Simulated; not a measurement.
# The series with 44 electrons, Os³²⁺ to Ac⁴⁵⁺

One table from this session's results is given with a row withheld; the runs are named, their logs left out.

Program: a radial shooting solver on a logarithmic mesh, Libxc functionals. Level of theory: scalar-relativistic Kohn-Sham, r2SCAN, spin-unpolarised, spherical densities, finite nucleus. These are calculated values, not measurements, unless marked.

## What is computed

| Quantity | Value |
| --- | --- |
| electrons | 44 |
| ions | Os³²⁺, Ir³³⁺, Pt³⁴⁺, Au³⁵⁺, Hg³⁶⁺, Tl³⁷⁺, Pb³⁸⁺, Bi³⁹⁺, Po⁴⁰⁺, At⁴¹⁺, Rn⁴²⁺, Fr⁴³⁺, Ra⁴⁴⁺, Ac⁴⁵⁺ |
| configuration | NIST ground configuration of each |

Set-up of the first run:

The run's settings:

```text
Z 76
configuration [Kr] 4d8
relativity scalar-relativistic
functional r2scan,r2scan
spin unpolarised
nucleus finite rms 5.4126 fm
c 137.035999084
```

Among the steps run: Os³²⁺, [Kr] 4d8; Ir³³⁺, [Kr] 4d8; Pt³⁴⁺, [Kr] 4d8; Au³⁵⁺, [Kr] 4d8; Hg³⁶⁺, [Kr] 4d8; Tl³⁷⁺, [Kr] 4d8; Pb³⁸⁺, [Kr] 4d8; Bi³⁹⁺, [Kr] 4d8; Po⁴⁰⁺, [Kr] 4d8; At⁴¹⁺, [Kr] 4d8; Rn⁴²⁺, [Kr] 4d8; Fr⁴³⁺, [Kr] 4d8; Ra⁴⁴⁺, [Kr] 4d8; Ac⁴⁵⁺, [Kr] 4d8.

One table of the session follows, with a row left open; its other results are not shown here.

| ion | E (hartree) | ε(3p) (eV) | ε(3d) (eV) | ε(4s) (eV) | ε(4p) (eV) |
| --- | --- | --- | --- | --- | --- |
| Os³²⁺ | -16716.3755 | -3739.5 | -3192.3 | -1742.5 | -1565.4 |
| Ir³³⁺ | -17243.6697 | -3899.5 | -3335.5 | -1829.9 | -1644.5 |
| Pt³⁴⁺ | -17780.7376 | -4063.0 | -3481.8 | -1919.6 | -1725.4 |
| Au³⁵⁺ | -18327.7373 | -4230.1 | -3631.2 | -2011.7 | -1808.3 |
| Hg³⁶⁺ | -18884.7439 | -4400.9 | -3783.8 | -2106.1 | -1893.1 |
| Tl³⁷⁺ | -19451.9202 | -4575.2 | -3939.4 | -2202.9 | -1979.9 |
| Pb³⁸⁺ | -20029.3439 | -4753.3 | -4098.2 | -2302.1 | -2068.6 |
| Bi³⁹⁺ | -20617.1711 | -4934.9 | -4260.2 | -2403.8 | -2159.3 |
| Po⁴⁰⁺ | -21215.4807 | -5120.3 | -4425.3 | -2508.0 | -2252.0 |
| At⁴¹⁺ | ? | ? | ? | ? | ? |
| Rn⁴²⁺ | -22444.0922 | -5502.1 | -4764.8 | -2724.0 | -2443.4 |
| Fr⁴³⁺ | -23074.8866 | -5698.7 | -4939.3 | -2835.8 | -2542.1 |
| Ra⁴⁴⁺ | -23716.7269 | -5899.0 | -5117.0 | -2950.3 | -2642.8 |
| Ac⁴⁵⁺ | -24370.0830 | -6103.1 | -5297.8 | -3067.5 | -2745.6 |

**Question.** Estimate the row for At⁴¹⁺.

As computed: E (hartree): -21824.5918; ε(3p) (eV): -5309.4; ε(3d) (eV): -4593.5; ε(4s) (eV): -2614.7; ε(4p) (eV): -2346.7. In the column «E (hartree)» it lies between Rn⁴²⁺ (-22444.0922) and Po⁴⁰⁺ (-21215.4807).

Run times: 14 timed runs behind this needed 0.11 to 0.12 s of wall time each (median 0.11 s), on one thread (processor not recorded).
